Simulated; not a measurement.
# ZrO2: further runs on the relaxed cell

This session takes ZrO2 and sets out to see whether it has a gap, which orbitals make up the states near it and how charge is shared, get the carriers' masses, compare with the cell as listed and compute the optical spectrum.

Computed with an electronic-structure code (DFT PBE, scalar-relativistic, plane waves, PAW, unless a step's input says otherwise).

2 further runs of the same task are left out: 2 set aside as unsound or not needed.

## Step 1: Starting point

Symmetry: Pca2_1, No. 29, orthorhombic system. Conventional cell: a = 5.324 Å, b = 5.098 Å, c = 5.128 Å, α = 90.00°, β = 90.00°, γ = 90.00°. Around Zr (site symmetry 1) lie 7 O at 2.04 to 2.30 Å. O (site symmetry 1) has 3 Zr at 2.04 to 2.18 Å as nearest neighbours. Around O (site symmetry 1) lie 4 Zr at 2.14 to 2.30 Å.

Coordinates:

```
CELL_PARAMETERS angstrom
5.32381 0.00000 0.00000
0.00000 5.09790 0.00000
0.00000 0.00000 5.12785
ATOMIC_POSITIONS crystal
Zr 0.96937 0.73423 0.75013
Zr 0.03063 0.26577 0.25013
Zr 0.46937 0.26577 0.75013
Zr 0.53063 0.73423 0.25013
O 0.63548 0.93491 0.89533
O 0.36452 0.06509 0.39533
O 0.13548 0.06509 0.89533
O 0.86452 0.93491 0.39533
O 0.77396 0.46536 0.99855
O 0.22604 0.53464 0.49855
O 0.27396 0.53464 0.99855
O 0.72604 0.46536 0.49855
```

This cell was relaxed beforehand with the same method: volume 11.60 Å³/atom, gap on the mesh 3.86 eV.

## Step 2: Static run: bands, density of states and charges

input.yaml reads:

```yaml
crystal:
  lattice:
    - [5.3238072212, 0.0, 0.0]
    - [0.0, 5.0978980562, 0.0]
    - [0.0, 0.0, 5.1278543181]
  atoms:
    - { symbol: Zr, position: [0.9693716498, 0.7342334134, 0.7501261717] }
    - { symbol: Zr, position: [0.0306283502, 0.2657665866, 0.2501261717] }
    - { symbol: Zr, position: [0.4693716498, 0.2657665866, 0.7501261717] }
    - { symbol: Zr, position: [0.5306283502, 0.7342334134, 0.2501261717] }
    - { symbol: O, position: [0.6354838248, 0.9349092086, 0.8953258825] }
    - { symbol: O, position: [0.3645161752, 0.0650907914, 0.3953258825] }
    - { symbol: O, position: [0.1354838248, 0.0650907914, 0.8953258825] }
    - { symbol: O, position: [0.8645161752, 0.9349092086, 0.3953258825] }
    - { symbol: O, position: [0.7739610791, 0.4653604344, -0.0014520542] }
    - { symbol: O, position: [0.2260389209, 0.5346395656, 0.4985479458] }
    - { symbol: O, position: [0.2739610791, 0.5346395656, -0.0014520542] }
    - { symbol: O, position: [0.7260389209, 0.4653604344, 0.4985479458] }
basis:
  ecutwfc: 420
kpoints:
  mp_grid: { grid: [4, 6, 6] }
  band_path:
    path:
      - [[0.0, 0.0, 0.0], [0.5, 0.0, 0.0], [0.5, 0.5, 0.0], [0.0, 0.5, 0.0], [0.0, 0.0, 0.0], [0.0, 0.0, 0.5], [0.5, 0.0, 0.5], [0.5, 0.5, 0.5], [0.0, 0.5, 0.5], [0.0, 0.0, 0.5]]
      - [[0.5, 0.0, 0.0], [0.5, 0.0, 0.5]]
      - [[0.0, 0.5, 0.0], [0.0, 0.5, 0.5]]
      - [[0.5, 0.5, 0.0], [0.5, 0.5, 0.5]]
    npoints: 10
hamiltonian:
  xc: pbe
scf:
  occupations: { method: gaussian, width: 0.02 }
  n_extra_bands: 30
output:
  forces: true
  stress: true
  eigenvalues: true
  populations: true
  dos: { projected: true, de: 0.02, nscf_kmesh: { grid: [6, 9, 9] } }
  bader: false
  write_density: true
  write_potential: true
  elf: true
  volumetric_format: npy
```

On the command line:

```
$ dft run input.yaml --threads 2 --pin off --max-ram 5120MiB --backend cpu --events-out ev --progress --plain --runs-dir out
```

Standard output:

```text
Warning: RAYON_NUM_THREADS=2 ignored (pool sized by the plan → 2); use --threads N
scf.n_extra_bands = 30 over 48 filled bands (N_el = 96.0): the run solves 78 bands
Engine: dft, x86_64-unknown-linux-gnu
Pseudopotentials: kind: paw
Pseudopotential: Zr, paw, valence charge 12, recommended cutoff 420 eV (normal), Zr.paw
Pseudopotential: O, paw, valence charge 6, recommended cutoff 420 eV (normal), O.paw
Functional definition: PBE
  parameter kappa = 0.804
  parameter beta = 0.06672455060314922
  exchange = pbe_x(kappa = kappa, mu = beta*pi^2/3)
  correlation = pbe_c(beta = beta)
Crystal: 12 atoms, lattice volume = 139.171 Å³
Basis set: ecut = 420 eV, 2709 PW (Γ), exchange–correlation on 72×72×72 points (8 copies of the dense FFT grid, shifted against one another)
Bands: 78, of which v1, the nominal top of the filled ones, is band 48 counted from 1 (47 counted from 0)
Symmetry: 4 space group operations
Space group: Pca21 (ITA 29), of the structure as read, at distance tolerance 5.2e-5 Å
k-points: 48 of 144 (time reversal used)
Non-local potential: Zr, projectors of the file, l = 0: 3, l = 1: 2, l = 2: 2, l = 3: 2
Non-local potential: O, projectors of the file, l = 0: 2, l = 1: 2, l = 2: 1
PAW form: soft (Blöchl's): semilocal exchange-correlation on the pseudo side does not see the compensation charge
PAW one-centre angular grid: Zr, 590 points (default); XC on 64 Gauss nodes
PAW one-centre angular grid: O, 110 points (default); XC on 64 Gauss nodes
Initial density: superposition of atomic densities (neutral atoms: chi_scale 0, normalization atom), corrected by the library's trained network
Initial wavefunctions: pseudopotential atomic-orbital guess
Functional: x = pbe(κ = 0.804, μ = 0.2195149727645171), c = pbe(β = 0.06672455060314922)
SCF iter   1: F=—  HF=-21295.849257 eV  |F-HF|=—  |Δ(HF+E_count)|=         —  Δρ=4.10e-3  dr2=1.98e-2  ethr=1.77e-3  ⟨swp⟩=6.0  Hψ=15083  notcnv=0  defer=360
preconditioner: auto → Resta (q_TF=auto, 2.565 Å⁻¹)  ε∞=3.2  [insulator: Δε(μ)=3.907 eV  Ē_g=19.876 eV  σ=0.020 eV  W_gap=1.00  n_scr=32 (ndim 8)  ℏωp=29.5 eV  f_vac=0.007  D(μ)=0.00/eV (n_scr^D=0)  ε∞_Penn≈3.2]
SCF iter   2: F=—  HF=-21295.847307 eV  |F-HF|=—  |Δ(HF+E_count)|=   1.95e-3  Δρ=1.99e-3  dr2=5.74e-3  ethr=2.06e-5  ⟨swp⟩=1.6  Hψ=4557  notcnv=0  defer=954
SCF iter   3: F=—  HF=-21295.847016 eV  |F-HF|=—  |Δ(HF+E_count)|=   2.91e-4  Δρ=2.71e-4  dr2=2.01e-4  ethr=5.97e-6  ⟨swp⟩=2.0  Hψ=4005  notcnv=0  defer=954
SCF iter   4: F=—  HF=-21295.846975 eV  |F-HF|=—  |Δ(HF+E_count)|=   4.07e-5  Δρ=5.91e-5  dr2=4.16e-6  ethr=2.10e-7  ⟨swp⟩=2.0  Hψ=4732  notcnv=0  defer=954
SCF iter   5: F=—  HF=-21295.846815 eV  |F-HF|=—  |Δ(HF+E_count)|=   1.59e-4  Δρ=1.22e-5  dr2=1.34e-7  ethr=4.33e-9  ⟨swp⟩=2.0  Hψ=4827  notcnv=0  defer=954
SCF iter   6: F=-21295.846816 eV  HF=-21295.846816 eV  |F-HF|=2.94e-9  |Δ(HF+E_count)|=   1.26e-7  Δρ=2.50e-6  dr2=6.99e-9  ethr=1.04e-10  ⟨swp⟩=13.6  Hψ=24827  notcnv=0
SCF 1 converged in 6 iterations: F = -21295.846816 eV  dr2 = 6.99e-9
NSCF: frozen V_eff on 124 k-points
NSCF: frozen V_eff on 100 k-points
SCF converged after 6 iterations
Free energy (F): -21295.846816 eV
Harris-Foulkes:  -21295.846816 eV  (|F-HF|=2.94e-9)
Internal energy: -21295.846816 eV  (E = F + TS)
E sigma→0 (E₀):  -21295.846816 eV
Fermi energy:    12.744372 eV
--- Per-component energies (eV) ---
  E_band       = -337.229984
  E_kinetic    = 2744.211737
  E_local      = -4820.627321  (includes V_loc(G=0)·N_el)
  E_nonlocal   = 685.653916
  E_hartree    = 1590.765816
  E_xc         = -1245.661550
  E_vxc        = -1528.268490  (∫ρ·V_xc dr)
  E_paw        = -13075.282364  (= ΣΔE_a)
  E_vpaw       = -599.750897  (= ΣTr[D̂ρ^β])
  E_aug_tail   = 0.019832  (compensation charges beyond the density's cutoff)
  E_ewald      = -7174.926882
  E_smearing   = -0.000000  (= −TS)
  E_closure    = -0.000000  (closes the sum)
  Σ components = -21295.846816   (vs F -21295.846816, Δ=0.00e0)
--- Forces (eV/Å), atoms counted from 1 ---
  atom   1  Zr     0.00059601    -0.00237718    -0.00043887
  atom   2  Zr    -0.00059601     0.00237718    -0.00043887
  atom   3  Zr     0.00059601     0.00237718    -0.00043887
  atom   4  Zr    -0.00059601    -0.00237718    -0.00043887
  atom   5  O      0.00052564    -0.00026261     0.00057706
  atom   6  O     -0.00052564     0.00026261     0.00057706
  atom   7  O      0.00052564     0.00026261     0.00057706
  atom   8  O     -0.00052564    -0.00026261     0.00057706
  atom   9  O      0.00040145     0.00047917    -0.00013648
  atom  10  O     -0.00040145    -0.00047917    -0.00013648
  atom  11  O      0.00040145    -0.00047917    -0.00013648
  atom  12  O     -0.00040145     0.00047917    -0.00013648
  max |Σ_I F_I| component: 6.82e-6 eV/Å
--- Stress (GPa, compression-positive) ---
        0.010757       0.000000       0.000000
        0.000000       0.019564       0.000000
        0.000000       0.000000       0.012945
  P = ⅓ Tr σ = 0.0144 GPa (0.144 kbar)
--- Band table (eV; the first three rows and the last of 48) ---
  k-point 0: bands = ["-36.8697", "-36.8168", "-36.8150", "-36.8117", "-15.4050", "-15.4022", "-15.3741", "-15.0244", "-14.9537", "-14.9191", "-14.9156", "-14.8881", "-14.8714", "-14.7591", "-14.7411", "-14.7324", "-6.7982", "-5.7101", "-5.5831", "-5.5571", "-4.9103", "-4.9043", "-4.8840", "-4.6830", "5.7689", "5.8749", "5.9993", "6.3339", "6.5379", "6.5908", "7.8702", "7.8902", "8.0168", "8.0777", "8.4259", "8.5862", "8.8274", "8.9102", "9.0088", "9.3489", "9.3770", "9.6480", "9.7499", "9.8972", "10.0563", "10.5601", "10.6929", "10.8143", "15.1712", "15.1770", "15.4101", "15.6529", "15.6621", "15.9456", "16.1564", "16.4232", "16.6410", "16.9744", "17.0139", "17.0610", "17.3003", "17.3721", "17.9739", "18.3028", "18.5336", "19.2246", "19.8798", "19.9286", "19.9888", "23.0499", "23.7481", "23.7508", "23.8829", "24.3326", "24.6913", "25.2527", "25.2711", "25.3820"]
  k-point 1: bands = ["-36.8658", "-36.8166", "-36.8156", "-36.8151", "-15.3735", "-15.3698", "-15.3556", "-15.0522", "-14.9463", "-14.9455", "-14.9318", "-14.8871", "-14.8513", "-14.7734", "-14.7698", "-14.7508", "-6.6837", "-5.6976", "-5.5666", "-5.5627", "-4.9980", "-4.8976", "-4.8825", "-4.7297", "5.8913", "5.9106", "6.0724", "6.3964", "6.5952", "6.8726", "7.6942", "7.7705", "7.8984", "8.0706", "8.2591", "8.6402", "8.6712", "8.8511", "8.9343", "9.4091", "9.4812", "9.6029", "9.8370", "9.8899", "9.9306", "10.5126", "10.6541", "10.7480", "15.0109", "15.1795", "15.4003", "15.5952", "15.7905", "16.0149", "16.1485", "16.1877", "16.7763", "17.1279", "17.1468", "17.2019", "17.4170", "17.4272", "18.0788", "18.2734", "18.5745", "19.2689", "19.8070", "19.8331", "19.8930", "22.6299", "22.9961", "23.7452", "24.0418", "24.5413", "24.6132", "25.1865", "25.6260", "25.7957"]
  k-point 2: bands = ["-36.8552", "-36.8262", "-36.8163", "-36.8154", "-15.3025", "-15.2960", "-15.2754", "-15.1308", "-15.0252", "-14.9387", "-14.9258", "-14.9216", "-14.8371", "-14.8233", "-14.7972", "-14.7753", "-6.3746", "-5.6657", "-5.6288", "-5.5917", "-5.1130", "-4.8853", "-4.8793", "-4.8564", "5.9335", "6.1763", "6.5628", "6.5816", "6.8203", "7.2651", "7.2971", "7.3339", "7.5903", "8.0526", "8.2272", "8.3911", "8.6886", "8.7961", "8.9776", "9.0349", "9.1197", "9.4731", "9.8778", "9.9847", "10.2388", "10.4915", "10.5823", "10.6287", "14.8102", "15.1050", "15.2234", "15.4563", "16.0119", "16.1075", "16.1409", "16.1906", "17.0308", "17.1968", "17.2439", "17.2789", "17.5243", "17.7198", "18.3774", "18.6605", "18.6815", "19.3856", "19.5882", "19.6165", "19.6605", "21.2043", "22.9937", "23.4653", "24.5593", "24.5734", "24.6814", "24.9453", "25.8452", "26.4884"]
  k-point 47: bands = ["-36.8282", "-36.8282", "-36.8282", "-36.8282", "-15.3765", "-15.3765", "-15.3765", "-15.3765", "-14.8389", "-14.8389", "-14.8389", "-14.8389", "-14.7908", "-14.7908", "-14.7908", "-14.7908", "-5.9427", "-5.9427", "-5.9427", "-5.9427", "-4.8123", "-4.8123", "-4.8123", "-4.8123", "6.8568", "6.8568", "6.8568", "6.8568", "7.0639", "7.0639", "7.0639", "7.0639", "8.1962", "8.1962", "8.1962", "8.1962", "8.8144", "8.8144", "8.8144", "8.8144", "9.4138", "9.4138", "9.4138", "9.4138", "9.9991", "9.9991", "9.9991", "9.9991", "14.8703", "14.8703", "14.8703", "14.8703", "15.8317", "15.8317", "15.8317", "15.8317", "16.7584", "16.7584", "16.7584", "16.7584", "18.4710", "18.4710", "18.4710", "18.4710", "19.7464", "19.7464", "19.7464", "19.7464", "21.7364", "21.7364", "21.7364", "21.7364", "24.0012", "24.0012", "24.0012", "24.0012", "27.9609", "27.9609"]
--- Löwdin populations: 12 sites ---
  site symbol       q [e]
     0     Zr     10.5428
     1     Zr     10.5428
     2     Zr     10.5428
     3     Zr     10.5428
     4      O      6.6758
     5      O      6.6758
     6      O      6.6758
     7      O      6.6758
     8      O      6.6809
     9      O      6.6809
    10      O      6.6809
    11      O      6.6809
  spilling = 0.004191 (of n_electrons = 96.000000)
```

Run time: 2 min. Hardware: 2 threads of Intel Xeon Platinum 8259CL at 2.50GHz (Skylake/Cascade Lake), shared host; peak memory 1.1 GiB.

Site by site:

```tsv
atom	Löwdin electrons
Zr1	10.54
Zr2	10.54
Zr3	10.54
Zr4	10.54
O5	6.68
O6	6.68
O7	6.68
O8	6.68
O9	6.68
O10	6.68
O11	6.68
O12	6.68
```

The Löwdin counts miss 0.40 of the 96 electrons, which the atomic orbitals do not span, so they are no charges.

From bands.tsv, the levels nearest the gap at the path's corners, in eV from the valence-band top:

| point | band 45 | band 46 | band 47 | band 48 | band 49 | band 50 | band 51 | band 52 |
| --- | --- | --- | --- | --- | --- | --- | --- | --- |
| Γ | -0.76 | -0.25 | -0.12 | 0.00 | 4.36 | 4.36 | 4.60 | 4.84 |
| X | -0.65 | -0.65 | -0.40 | -0.40 | 4.49 | 4.49 | 4.86 | 4.86 |
| S | -0.69 | -0.69 | -0.46 | -0.46 | 4.19 | 4.19 | 4.42 | 4.42 |
| Y | -0.70 | -0.40 | -0.17 | -0.13 | 3.86 | 4.26 | 4.36 | 4.86 |
| Γ | -0.76 | -0.25 | -0.12 | 0.00 | 4.36 | 4.36 | 4.60 | 4.84 |
| Z | -0.37 | -0.37 | -0.25 | -0.25 | 4.00 | 4.00 | 4.51 | 4.51 |
| U | -0.67 | -0.67 | -0.67 | -0.67 | 4.46 | 4.46 | 4.46 | 4.46 |
| R | -0.82 | -0.82 | -0.82 | -0.82 | 4.06 | 4.06 | 4.06 | 4.06 |
| T | -0.89 | -0.89 | -0.36 | -0.36 | 3.96 | 3.96 | 4.22 | 4.22 |
| Z | -0.37 | -0.37 | -0.25 | -0.25 | 4.00 | 4.00 | 4.51 | 4.51 |
| X | -0.65 | -0.65 | -0.40 | -0.40 | 4.49 | 4.49 | 4.86 | 4.86 |
| U | -0.67 | -0.67 | -0.67 | -0.67 | 4.46 | 4.46 | 4.46 | 4.46 |
| Y | -0.70 | -0.40 | -0.17 | -0.13 | 3.86 | 4.26 | 4.36 | 4.86 |
| T | -0.89 | -0.89 | -0.36 | -0.36 | 3.96 | 3.96 | 4.22 | 4.22 |
| S | -0.69 | -0.69 | -0.46 | -0.46 | 4.19 | 4.19 | 4.42 | 4.42 |
| R | -0.82 | -0.82 | -0.82 | -0.82 | 4.06 | 4.06 | 4.06 | 4.06 |

Highest filled and lowest empty level along the path:

```
distance (1/Å)  highest filled (eV)  lowest empty (eV)
          0.00                 0.00               4.36
          0.24                -0.19               4.39
          0.47                -0.37               4.47
          0.71                -0.43               4.43
          0.96                -0.47               4.26
          1.21                -0.46               4.19
          1.44                -0.26               4.04
          1.68                -0.11               3.88
          1.92                -0.15               3.91
          2.17                -0.04               4.24
          2.41                 0.00               4.36
          2.66                -0.09               4.15
          2.90                -0.22               3.96
          3.14                -0.28               4.02
          3.38                -0.51               4.18
          3.62                -0.67               4.46
          3.86                -0.55               4.16
          4.11                -0.71               4.00
          4.35                -0.71               3.97
          4.59                -0.46               3.92
          4.82                -0.36               3.96
          5.07                -0.29               3.91
          5.31                -0.25               3.98
          5.50                -0.41               4.48
          5.74                -0.46               4.37
          5.99                -0.61               4.40
          6.17                -0.14               3.92
          6.42                -0.24               4.02
          6.66                -0.36               3.96
          6.85                -0.52               4.11
          7.09                -0.64               3.97
```

States per cell in windows of 1 eV, from dos.tsv and pdos.tsv (zero at the valence-band top):

```
from  to  total  Zr 4d  O 2p
  -5  -4   8.42   2.26  5.79
  -4  -3   9.32   1.98  6.89
  -3  -2   9.62   1.32  7.81
  -2  -1  11.46   1.10  9.95
  -1   0   9.17   0.45  8.50
   0   1   0.00   0.00  0.00
   1   2   0.00   0.00  0.00
   2   3   0.00   0.00  0.00
   3   4   0.88   0.78  0.07
   4   5   8.90   7.68  0.90
   5   6   8.95   7.06  1.21
   6   7   6.06   4.39  0.95
   7   8   7.62   5.00  1.42
   8   9   7.11   4.36  1.82
```

A further 48 or so states lie below the table's range.

Density in a lattice plane of the grid's cell (edges 5.32 and 5.13 Å, at 0.065 of the third edge), which holds O.

Ten even steps from ' ' (0.06 e/Å³) to '@' (7.17 e/Å³):
```
..::++##**==..              ......              
..--##@@@@++::            ....::....            
..--**%%##==::            ..........            
  ..--==--::..              ....                
    ......                                      
                                                
                                                
                                                
                ....                            
              ..----::..                        
            ..==####++--..              ......  
            ::**@@@@##==..            ....::....
            ::==##%%**--..            ..........
            ..::--==--..                  ....  
                ......                          
                                                
                                                
                                                
      ....                                      
  ..::--::..                                    
```
Columns run along the first of these edges and rows up along the second, over one cell in 24 and 20 even steps from the bottom left corner. Atoms in the plane (fractional): O at (0.36, 0.40), O at (0.14, 0.90).

ELF in the same plane.

Ten even steps from '0' (0.03) to '9' (0.82):
```
998779983002479999741026
997458983001479999841027
998679972001357999741026
899999951012235788631015
689998620012223455420003
246654200012211122100001
001110000001000000000000
000000234332100000012321
200013688876410001356664
410036999999741002578887
410148997789962004799997
410148985479962014899997
310037997689962014799975
221015899999851003688753
221002689998630001455432
221000245664210000112111
110000001111000000000000
123343200000012321000000
467887631000246665310001
899999962001478887520014
```
Columns run along the first of these edges and rows up along the second, over one cell in 24 and 20 even steps from the bottom left corner. Atoms in the plane (fractional): O at (0.36, 0.40), O at (0.14, 0.90).

Both are smooth fields of the valence electrons: close to the nuclei they are not physical.

The highest ELF values outside the cores: 0.84 in the shell around O, 0.6 Å from O.

## Step 3: Seeking the band edges over the whole zone

input.yaml: that of step 2 with these lines changed.

```diff
@@ -22,9 +22,3 @@
   mp_grid: { grid: [4, 6, 6] }
-  band_path:
-    path:
-      - [[0.0, 0.0, 0.0], [0.5, 0.0, 0.0], [0.5, 0.5, 0.0], [0.0, 0.5, 0.0], [0.0, 0.0, 0.0], [0.0, 0.0, 0.5], [0.5, 0.0, 0.5], [0.5, 0.5, 0.5], [0.0, 0.5, 0.5], [0.0, 0.0, 0.5]]
-      - [[0.5, 0.0, 0.0], [0.5, 0.0, 0.5]]
-      - [[0.0, 0.5, 0.0], [0.0, 0.5, 0.5]]
-      - [[0.5, 0.5, 0.0], [0.5, 0.5, 0.5]]
-    npoints: 10
+  band_path: { path: [VBM, CBM], npoints: 2 }
 hamiltonian:
@@ -33,13 +27,11 @@
   occupations: { method: gaussian, width: 0.02 }
-  n_extra_bands: 30
 output:
-  forces: true
-  stress: true
+  forces: false
+  stress: false
   eigenvalues: true
-  populations: true
-  dos: { projected: true, de: 0.02, nscf_kmesh: { grid: [6, 9, 9] } }
-  bader: false
-  write_density: true
-  write_potential: true
-  elf: true
-  volumetric_format: npy
+checkpoint:
+  read: start.run
+  write: ck
+  compress: false
+  write_wavefunctions: false
+  write_every: 100000
```

On the command line:

```
$ dft run input.yaml --threads 2 --pin off --max-ram 5120MiB --backend cpu --events-out ev --progress --plain --runs-dir out
```

Standard output (excerpt; [...] marks lines left out):

```text
Warning: checkpoint.read: basis.xc_grid differs: saved 2, current 1 (points along each axis for each point of the dense box; where the key is left out runs that use forces, runs that use the stress, dielectric runs by a finite field, finite-displacement phonons, runs of [...]
Warning: RAYON_NUM_THREADS=2 ignored (pool sized by the plan → 2); use --threads N
[...]
[... 4 set-up lines as earlier in the session ...]
[...]
NSCF: frozen V_eff on 64 k-points
NSCF: frozen V_eff on 64 k-points
NSCF: frozen V_eff on 64 k-points
NSCF: frozen V_eff on 64 k-points
NSCF: frozen V_eff on 49 k-points
NSCF: frozen V_eff on 17 k-points
NSCF: frozen V_eff on 40 k-points
NSCF: frozen V_eff on 15 k-points
NSCF: frozen V_eff on 26 k-points
NSCF: frozen V_eff on 8 k-points
NSCF: frozen V_eff on 26 k-points
NSCF: frozen V_eff on 26 k-points
NSCF: frozen V_eff on 12 k-points
NSCF: frozen V_eff on 3 k-points
SCF converged after 2 iterations
Free energy (F): -21295.846966 eV
[...]
E sigma→0 (E₀):  -21295.846966 eV
Fermi energy:    12.744383 eV
[...]
--- Band table (eV; the first three rows and the last of 48) ---
[...]
```

Run time: 1.9 min. Hardware: 2 threads of Intel Xeon Platinum 8259CL at 2.50GHz (Skylake/Cascade Lake), shared host; peak memory 0.62 GiB.

start.run is the saved state of the run that this one goes on from.

(Part 1 of 4 ends here.)
